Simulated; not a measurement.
# [10]phenacene (C42H24): single points with varied inputs

Aim: run [10]phenacene (C42H24) under a spread of inputs, and see what each costs and gives.

Method: the settings change from run to run; program: unnamed code, Gaussian basis.

## 1. The geometry

The structure was relaxed beforehand with r2SCAN-D4/def2-SVP.

SMILES `c1ccc2c(c1)ccc1c2ccc2c1ccc1c2ccc2c3ccc4c5ccc6ccccc6c5ccc4c3ccc12`, 66 atoms, charge 0, spin multiplicity 1.

Atoms are counted from 1 here; the program's logs count them from 0.

Bond lengths: C1–C2 1.410 Å, C1–C6 1.383 Å, C1–H43 1.094 Å, C2–C3 1.385 Å, C2–H44 1.094 Å, C3–C4 1.417 Å, C3–H45 1.091 Å, C4–C5 1.431 Å, C4–C10 1.452 Å, C5–C6 1.417 Å, C5–C7 1.427 Å, C6–H46 1.095 Å, C7–C8 1.368 Å, C7–H47 1.094 Å, C8–C9 1.431 Å, C8–H48 1.090 Å, C9–C10 1.423 Å, C9–C14 1.448 Å and more. Angles: C2–C1–C6 119.6°, C2–C1–H43 120.1°, C6–C1–H43 120.3°, C1–C2–C3 120.5°, C1–C2–H44 119.9°, C3–C2–H44 119.6°, C2–C3–C4 121.4°, C2–C3–H45 118.5°, C4–C3–H45 120.1°, C3–C4–C5 117.8°, C3–C4–C10 123.1°, C5–C4–C10 119.2°, C4–C5–C6 119.8°, C4–C5–C7 119.1°, C6–C5–C7 121.1°, C1–C6–C5 120.9°, C1–C6–H46 120.6°, C5–C6–H46 118.5° and more.

As a file:

```csv
atom,x (Å),y (Å),z (Å)
C1,-11.1451,-0.1676,-0.0260
C2,-10.5124,-0.9431,0.9669
C3,-9.1303,-0.9861,1.0514
C4,-8.3125,-0.2588,0.1510
C5,-8.9618,0.5260,-0.8540
C6,-10.3766,0.5544,-0.9205
C7,-8.1652,1.2693,-1.7752
C8,-6.7982,1.2456,-1.7157
C9,-6.1016,0.4771,-0.7302
C10,-6.8620,-0.2778,0.2066
C11,-6.1613,-1.0388,1.1827
C12,-4.7900,-1.0605,1.2392
C13,-3.9905,-0.3214,0.3229
C14,-4.6550,0.4543,-0.6702
C15,-3.8517,1.1935,-1.5858
C16,-2.4812,1.1726,-1.5303
C17,-1.7787,0.4102,-0.5536
C18,-2.5430,-0.3433,0.3809
C19,-1.8405,-1.1057,1.3574
C20,-0.4697,-1.1268,1.4126
C21,0.3317,-0.3874,0.4966
C22,1.7787,-0.4095,0.5546
C23,2.4813,-1.1727,1.5306
C24,3.8518,-1.1938,1.5859
C25,4.6550,-0.4539,0.6708
C26,6.1017,-0.4769,0.7304
C27,6.7985,-1.2463,1.7152
C28,8.1655,-1.2705,1.7740
C29,8.9619,-0.5273,0.8527
C30,10.3768,-0.5566,0.9182
C31,11.1450,0.1651,0.0233
C32,10.5123,0.9416,-0.9687
C33,9.1301,0.9858,-1.0520
C34,8.3125,0.2586,-0.1514
C35,6.8619,0.2785,-0.2060
C36,6.1611,1.0411,-1.1808
C37,4.7898,1.0631,-1.2370
C38,3.9905,0.3228,-0.3215
C39,2.5429,0.3445,-0.3796
C40,1.8405,1.1070,-1.3560
C41,0.4697,1.1279,-1.4113
C42,-0.3317,0.3883,-0.4955
H43,-12.2366,-0.1387,-0.0864
H44,-11.1154,-1.5159,1.6772
H45,-8.6745,-1.5970,1.8325
H46,-10.8507,1.1618,-1.6979
H47,-8.6717,1.8663,-2.5398
H48,-6.2360,1.8315,-2.4434
H49,-6.7186,-1.6267,1.9134
H50,-4.3156,-1.6650,2.0128
H51,-4.3244,1.7988,-2.3597
H52,-1.9281,1.7621,-2.2621
H53,-2.3936,-1.6952,2.0894
H54,0.0046,-1.7320,2.1859
H55,1.9282,-1.7629,2.2620
H56,4.3247,-1.8001,2.3589
H57,6.2363,-1.8324,2.4428
H58,8.6721,-1.8681,2.5381
H59,10.8510,-1.1647,1.6949
H60,12.2366,0.1353,0.0828
H61,11.1152,1.5144,-1.6790
H62,8.6741,1.5972,-1.8325
H63,6.7184,1.6300,-1.9108
H64,4.3153,1.6689,-2.0095
H65,2.3934,1.6968,-2.0877
H66,-0.0047,1.7331,-2.1845
```

## 2. r2SCAN0/6-31G

This run has multiplicity 3, coordinates scaled by 1.12, density fitting with def2-universal-jkfit, finite nuclei, D3(BJ) with three-body dispersion.

in.yaml reads:

```yaml
crystal:
  periodic: [false, false, false]
  atoms:
    - {symbol: C, position_ang: [-12.482463, -0.187663, -0.029134]}
    - {symbol: C, position_ang: [-11.773898, -1.056240, 1.082961]}
    - {symbol: C, position_ang: [-10.225980, -1.104387, 1.177572]}
    - {symbol: C, position_ang: [-9.310008, -0.289815, 0.169108]}
    - {symbol: C, position_ang: [-10.037168, 0.589158, -0.956501]}
    - {symbol: C, position_ang: [-11.621804, 0.620878, -1.030976]}
    - {symbol: C, position_ang: [-9.145059, 1.421610, -1.988219]}
    - {symbol: C, position_ang: [-7.614037, 1.395077, -1.921587]}
    - {symbol: C, position_ang: [-6.833780, 0.534393, -0.817844]}
    - {symbol: C, position_ang: [-7.685435, -0.311081, 0.231366]}
    - {symbol: C, position_ang: [-6.900697, -1.163448, 1.324651]}
    - {symbol: C, position_ang: [-5.364835, -1.187713, 1.387930]}
    - {symbol: C, position_ang: [-4.469339, -0.359990, 0.361683]}
    - {symbol: C, position_ang: [-5.213583, 0.508810, -0.750669]}
    - {symbol: C, position_ang: [-4.313886, 1.336678, -1.776132]}
    - {symbol: C, position_ang: [-2.778945, 1.313323, -1.713898]}
    - {symbol: C, position_ang: [-1.992141, 0.459451, -0.620072]}
    - {symbol: C, position_ang: [-2.848106, -0.384497, 0.426641]}
    - {symbol: C, position_ang: [-2.061412, -1.238399, 1.520311]}
    - {symbol: C, position_ang: [-0.526084, -1.262056, 1.582138]}
    - {symbol: C, position_ang: [0.371544, -0.433936, 0.556237]}
    - {symbol: C, position_ang: [1.992174, -0.458685, 0.621174]}
    - {symbol: C, position_ang: [2.779068, -1.313436, 1.714274]}
    - {symbol: C, position_ang: [4.314020, -1.337099, 1.776160]}
    - {symbol: C, position_ang: [5.213627, -0.508314, 0.751326]}
    - {symbol: C, position_ang: [6.833866, -0.534172, 0.818099]}
    - {symbol: C, position_ang: [7.614284, -1.395843, 1.920986]}
    - {symbol: C, position_ang: [9.145319, -1.422978, 1.986895]}
    - {symbol: C, position_ang: [10.037309, -0.590538, 0.955063]}
    - {symbol: C, position_ang: [11.621969, -0.623425, 1.028340]}
    - {symbol: C, position_ang: [12.482440, 0.184857, 0.026115]}
    - {symbol: C, position_ang: [11.773732, 1.054609, -1.084942]}
    - {symbol: C, position_ang: [10.225767, 1.104051, -1.178251]}
    - {symbol: C, position_ang: [9.309993, 0.289627, -0.169529]}
    - {symbol: C, position_ang: [7.685347, 0.311968, -0.230665]}
    - {symbol: C, position_ang: [6.900487, 1.166037, -1.322547]}
    - {symbol: C, position_ang: [5.364627, 1.190625, -1.385389]}
    - {symbol: C, position_ang: [4.469304, 0.361548, -0.360080]}
    - {symbol: C, position_ang: [2.848040, 0.385845, -0.425110]}
    - {symbol: C, position_ang: [2.061366, 1.239873, -1.518678]}
    - {symbol: C, position_ang: [0.526053, 1.263211, -1.580682]}
    - {symbol: C, position_ang: [-0.371544, 0.434882, -0.554927]}
    - {symbol: H, position_ang: [-13.705023, -0.155314, -0.096788]}
    - {symbol: H, position_ang: [-12.449268, -1.697861, 1.878409]}
    - {symbol: H, position_ang: [-9.715484, -1.788597, 2.052382]}
    - {symbol: H, position_ang: [-12.152734, 1.301237, -1.901626]}
    - {symbol: H, position_ang: [-9.712295, 2.090222, -2.844617]}
    - {symbol: H, position_ang: [-6.984337, 2.051279, -2.736619]}
    - {symbol: H, position_ang: [-7.524847, -1.821908, 2.142998]}
    - {symbol: H, position_ang: [-4.833514, -1.864852, 2.254391]}
    - {symbol: H, position_ang: [-4.843347, 2.014691, -2.642869]}
    - {symbol: H, position_ang: [-2.159437, 1.973560, -2.533597]}
    - {symbol: H, position_ang: [-2.680781, -1.898619, 2.340116]}
    - {symbol: H, position_ang: [0.005113, -1.939811, 2.448223]}
    - {symbol: H, position_ang: [2.159580, -1.974421, 2.533384]}
    - {symbol: H, position_ang: [4.843631, -2.016148, 2.641992]}
    - {symbol: H, position_ang: [6.984658, -2.052269, 2.735890]}
    - {symbol: H, position_ang: [9.712739, -2.092248, 2.842664]}
    - {symbol: H, position_ang: [12.153075, -1.304517, 1.898305]}
    - {symbol: H, position_ang: [13.705035, 0.151543, 0.092753]}
    - {symbol: H, position_ang: [12.449003, 1.696162, -1.880524]}
    - {symbol: H, position_ang: [9.715033, 1.788888, -2.052422]}
    - {symbol: H, position_ang: [7.524552, 1.825566, -2.140085]}
    - {symbol: H, position_ang: [4.833112, 1.869119, -2.250659]}
    - {symbol: H, position_ang: [2.680660, 1.900460, -2.338231]}
    - {symbol: H, position_ang: [-0.005218, 1.941072, -2.446632]}
basis:
  gaussian: {orbitals: 6-31G, fitting: {mean_field: def2-universal-jkfit}, nuclear_model: gaussian}
magnetization: {spin_polarized: true, initial_magnetization: 2}
hamiltonian: {xc: {name: r2SCAN0}, dispersion: d3bjatm}
scf: {omitted_lower_state_checks: [starts]}
output: {forces: true}
```

Run with:

```
> dft run in.yaml --threads 2 --pin off --events-out ev --progress --plain --max-ram 22528MiB --backend cuda --devices 0, --max-vram 18GiB
```

Log, cut to the lines that bear on the results:

```text
Functional definition: r2SCAN0
  name "r2SCAN0"
  cite "Bursch, Neugebauer, Ehlert & Grimme, J. Chem. Phys. 156, 134105 (2022) doi:10.1063/5.0086040"
  cite "Furness, Kaplan, Ning, Perdew & Sun, J. Phys. Chem. Lett. 11, 8208 (2020) doi:10.1021/acs.jpclett.0c02405"
  cite "Furness, Kaplan, Ning, Perdew & Sun, J. Phys. Chem. Lett. 11, 9248 (2020) doi:10.1021/acs.jpclett.0c03077"
  parent r2scan
[...]
3582 factors; integrals over basis functions are off by at most 5.7e-2 eV
[...]
mean field -43869.92073074 eV, -1612.1898507546 hartree, gradient 2.3e-5 eV, S^2 4.789303; 0 other end points of the search recorded, 0 dependent functions left out
[...]
reference -43869.92075140 eV, -1612.1898515136 hartree; 139, 137 occupied and 287, 289 virtual orbitals, 3582 factors
Total energy: -43870.89947499 eV, -1612.2258189423 hartree
Atom 0 at   -12.482463    -0.187663    -0.029134 Å, force     2.088992     0.096163    -0.075088 eV/Å
Atom 1 at   -11.773898    -1.056240     1.082961 Å, force     1.275648     0.969510    -1.195560 eV/Å
Atom 2 at   -10.225980    -1.104387     1.177572 Å, force    -1.003581     0.815736    -1.052764 eV/Å
Atom 3 at    -9.310008    -0.289815     0.169108 Å, force    -0.642792     0.120177    -0.165593 eV/Å
Atom 4 at   -10.037168     0.589158    -0.956501 Å, force     0.073246    -0.156384     0.199354 eV/Å
[...]
Atom 50 at    -4.843347     2.014691    -2.642869 Å, force     1.535842    -2.021526     2.583427 eV/Å
Atom 51 at    -2.159437     1.973560    -2.533597 Å, force    -1.802311    -1.969381     2.445763 eV/Å
Atom 52 at    -2.680781    -1.898619     2.340116 Å, force     1.788072     1.982590    -2.463481 eV/Å
Atom 53 at     0.005113    -1.939811     2.448223 Å, force    -1.523716     2.032871    -2.596119 eV/Å
Atom 54 at     2.159580    -1.974421     2.533384 Å, force     1.807349     1.970841    -2.443002 eV/Å
Atom 55 at     4.843631    -2.016148     2.641992 Å, force    -1.540261     2.023472    -2.579061 eV/Å
Atom 56 at     6.984658    -2.052269     2.735890 Å, force     1.835308     1.959053    -2.432757 eV/Å
Atom 57 at     9.712739    -2.092248     2.842664 Å, force    -1.684115     1.976514    -2.527417 eV/Å
Atom 58 at    12.153075    -1.304517     1.898305 Å, force    -1.570523     2.010829    -2.568968 eV/Å
Atom 59 at    13.705035     0.151543     0.092753 Å, force    -3.643973     0.097702    -0.196778 eV/Å
Atom 60 at    12.449003     1.696162    -1.880524 Å, force    -2.012984    -1.907030     2.364677 eV/Å
Atom 61 at     9.715033     1.788888    -2.052422 Å, force     1.482420    -2.035037     2.597055 eV/Å
Atom 62 at     7.524552     1.825566    -2.140085 Å, force    -1.826140    -1.965467     2.437084 eV/Å
Atom 63 at     4.833112     1.869119    -2.250659 Å, force     1.547393    -2.021626     2.577314 eV/Å
Atom 64 at     2.680660     1.900460    -2.338231 Å, force    -1.804673    -1.970807     2.445504 eV/Å
Atom 65 at    -0.005218     1.941072    -2.446632 Å, force     1.540128    -2.020723     2.580454 eV/Å
Dipole moment:    -0.004282    -0.019521     0.024106 e Å
Checks for a lower state left out: starts
```

Wall time 33 s (1 × H100 (card shared with other runs) with 2 threads of AMD EPYC 7R13, shared host); peak host memory 2.3 GiB.

Largest force 3.662 eV/Å, dipole 0.15 D, ⟨S²⟩ 4.789. The spin excess of 2.79 shows a contaminated determinant.

## 3. PBEsol/6-31G

Options: density fitting with def2-universal-jkfit, relativity set to none, high accuracy, the search for lower states set to light.

in.yaml reads:

```yaml
crystal:
  periodic: [false, false, false]
  atoms:
    - {symbol: C, position_ang: [-11.145056, -0.167556, -0.026013]}
    - {symbol: C, position_ang: [-10.512409, -0.943071, 0.966929]}
    - {symbol: C, position_ang: [-9.130340, -0.986060, 1.051404]}
    - {symbol: C, position_ang: [-8.312508, -0.258763, 0.150990]}
    - {symbol: C, position_ang: [-8.961757, 0.526034, -0.854019]}
    - {symbol: C, position_ang: [-10.376611, 0.554356, -0.920514]}
    - {symbol: C, position_ang: [-8.165231, 1.269294, -1.775196]}
    - {symbol: C, position_ang: [-6.798247, 1.245604, -1.715702]}
    - {symbol: C, position_ang: [-6.101589, 0.477137, -0.730218]}
    - {symbol: C, position_ang: [-6.861996, -0.277751, 0.206577]}
    - {symbol: C, position_ang: [-6.161337, -1.038793, 1.182724]}
    - {symbol: C, position_ang: [-4.790032, -1.060458, 1.239223]}
    - {symbol: C, position_ang: [-3.990482, -0.321420, 0.322931]}
    - {symbol: C, position_ang: [-4.654985, 0.454295, -0.670240]}
    - {symbol: C, position_ang: [-3.851684, 1.193462, -1.585833]}
    - {symbol: C, position_ang: [-2.481201, 1.172610, -1.530266]}
    - {symbol: C, position_ang: [-1.778698, 0.410224, -0.553635]}
    - {symbol: C, position_ang: [-2.542951, -0.343301, 0.380929]}
    - {symbol: C, position_ang: [-1.840547, -1.105713, 1.357421]}
    - {symbol: C, position_ang: [-0.469718, -1.126836, 1.412623]}
    - {symbol: C, position_ang: [0.331736, -0.387443, 0.496640]}
    - {symbol: C, position_ang: [1.778727, -0.409540, 0.554620]}
    - {symbol: C, position_ang: [2.481311, -1.172710, 1.530602]}
    - {symbol: C, position_ang: [3.851803, -1.193839, 1.585857]}
    - {symbol: C, position_ang: [4.655024, -0.453851, 0.670827]}
    - {symbol: C, position_ang: [6.101666, -0.476940, 0.730446]}
    - {symbol: C, position_ang: [6.798468, -1.246289, 1.715166]}
    - {symbol: C, position_ang: [8.165463, -1.270516, 1.774013]}
    - {symbol: C, position_ang: [8.961883, -0.527266, 0.852734]}
    - {symbol: C, position_ang: [10.376758, -0.556629, 0.918161]}
    - {symbol: C, position_ang: [11.145036, 0.165051, 0.023317]}
    - {symbol: C, position_ang: [10.512261, 0.941615, -0.968698]}
    - {symbol: C, position_ang: [9.130149, 0.985760, -1.052009]}
    - {symbol: C, position_ang: [8.312494, 0.258596, -0.151365]}
    - {symbol: C, position_ang: [6.861917, 0.278543, -0.205951]}
    - {symbol: C, position_ang: [6.161149, 1.041105, -1.180846]}
    - {symbol: C, position_ang: [4.789845, 1.063058, -1.236954]}
    - {symbol: C, position_ang: [3.990450, 0.322810, -0.321500]}
    - {symbol: C, position_ang: [2.542893, 0.344504, -0.379563]}
    - {symbol: C, position_ang: [1.840505, 1.107029, -1.355962]}
    - {symbol: C, position_ang: [0.469690, 1.127867, -1.411323]}
    - {symbol: C, position_ang: [-0.331736, 0.388288, -0.495470]}
    - {symbol: H, position_ang: [-12.236628, -0.138673, -0.086418]}
    - {symbol: H, position_ang: [-11.115418, -1.515947, 1.677151]}
    - {symbol: H, position_ang: [-8.674539, -1.596961, 1.832484]}
    - {symbol: H, position_ang: [-10.850655, 1.161819, -1.697881]}
    - {symbol: H, position_ang: [-8.671692, 1.866270, -2.539836]}
    - {symbol: H, position_ang: [-6.236015, 1.831499, -2.443410]}
    - {symbol: H, position_ang: [-6.718614, -1.626703, 1.913391]}
    - {symbol: H, position_ang: [-4.315638, -1.665046, 2.012849]}
    - {symbol: H, position_ang: [-4.324417, 1.798831, -2.359704]}
    - {symbol: H, position_ang: [-1.928069, 1.762107, -2.262140]}
    - {symbol: H, position_ang: [-2.393555, -1.695196, 2.089389]}
    - {symbol: H, position_ang: [0.004565, -1.731974, 2.185913]}
    - {symbol: H, position_ang: [1.928196, -1.762876, 2.261950]}
    - {symbol: H, position_ang: [4.324670, -1.800133, 2.358922]}
    - {symbol: H, position_ang: [6.236302, -1.832383, 2.442759]}
    - {symbol: H, position_ang: [8.672088, -1.868079, 2.538093]}
    - {symbol: H, position_ang: [10.850959, -1.164747, 1.694915]}
    - {symbol: H, position_ang: [12.236638, 0.135306, 0.082815]}
    - {symbol: H, position_ang: [11.115181, 1.514430, -1.679039]}
    - {symbol: H, position_ang: [8.674137, 1.597221, -1.832520]}
    - {symbol: H, position_ang: [6.718350, 1.629969, -1.910790]}
    - {symbol: H, position_ang: [4.315279, 1.668856, -2.009517]}
    - {symbol: H, position_ang: [2.393446, 1.696839, -2.087706]}
    - {symbol: H, position_ang: [-0.004659, 1.733100, -2.184493]}
basis:
  gaussian: {orbitals: 6-31G, fitting: {mean_field: def2-universal-jkfit}}
hamiltonian: {xc: {name: PBEsol}, pseudopotentials: {relativity: none}}
accuracy: high
scf: {lower_state_search: light}
output: {forces: true}
```

Same command.

Log, cut to the lines that bear on the results:

```text
Functional definition: PBEsol
  name "PBEsol"
  cite "Perdew et al., Phys. Rev. Lett. 100, 136406 (2008) doi:10.1103/PhysRevLett.100.136406"
  cite "Perdew, Burke & Ernzerhof, Phys. Rev. Lett. 77, 3865 (1996) doi:10.1103/PhysRevLett.77.3865"
  parent pbesol
[...]
3582 factors; integrals over basis functions are off by at most 3.4e-2 eV
[...]
mean field -43697.93845198 eV, -1605.8696185836 hartree, gradient 3.8e-8 eV, S^2 0.000000; 0 other end points of the search recorded, 0 dependent functions left out
[...]
reference -43697.93845959 eV, -1605.8696188633 hartree; 138, 138 occupied and 288, 288 virtual orbitals, 3582 factors
Total energy: -43697.93845959 eV, -1605.8696188633 hartree
Atom 0 at   -11.145056    -0.167556    -0.026013 Å, force    -0.163836    -0.020336     0.022775 eV/Å
Atom 1 at   -10.512409    -0.943071     0.966929 Å, force    -0.106952    -0.063953     0.078770 eV/Å
[...]
Atom 56 at     6.236302    -1.832383     2.442759 Å, force    -0.100359    -0.073392     0.090705 eV/Å
Atom 57 at     8.672088    -1.868079     2.538093 Å, force     0.069841    -0.057559     0.074199 eV/Å
Atom 58 at    10.850959    -1.164747     1.694915 Å, force     0.041783    -0.066290     0.083771 eV/Å
Atom 59 at    12.236638     0.135306     0.082815 Å, force     0.089822     0.000296     0.001172 eV/Å
Atom 60 at    11.115181     1.514430    -1.679039 Å, force     0.058457     0.046547    -0.057684 eV/Å
Atom 61 at     8.674137     1.597221    -1.832520 Å, force    -0.079061     0.078418    -0.100289 eV/Å
Atom 62 at     6.718350     1.629969    -1.910790 Å, force     0.099329     0.073377    -0.090268 eV/Å
Atom 63 at     4.315279     1.668856    -2.009517 Å, force    -0.090132     0.077958    -0.100096 eV/Å
Atom 64 at     2.393446     1.696839    -2.087706 Å, force     0.102363     0.074118    -0.092036 eV/Å
Atom 65 at    -0.004659     1.733100    -2.184493 Å, force    -0.091233     0.077593    -0.099959 eV/Å
Dipole moment:    -0.000026    -0.000118    -0.000149 e Å
```

Run time: 12 s. Hardware: 1 × H100 (card shared with other runs) with 2 threads of AMD EPYC 7R13, shared host.

Largest force 0.167 eV/Å, dipole 0.00 D.

(Part 1 of 2 ends here.)
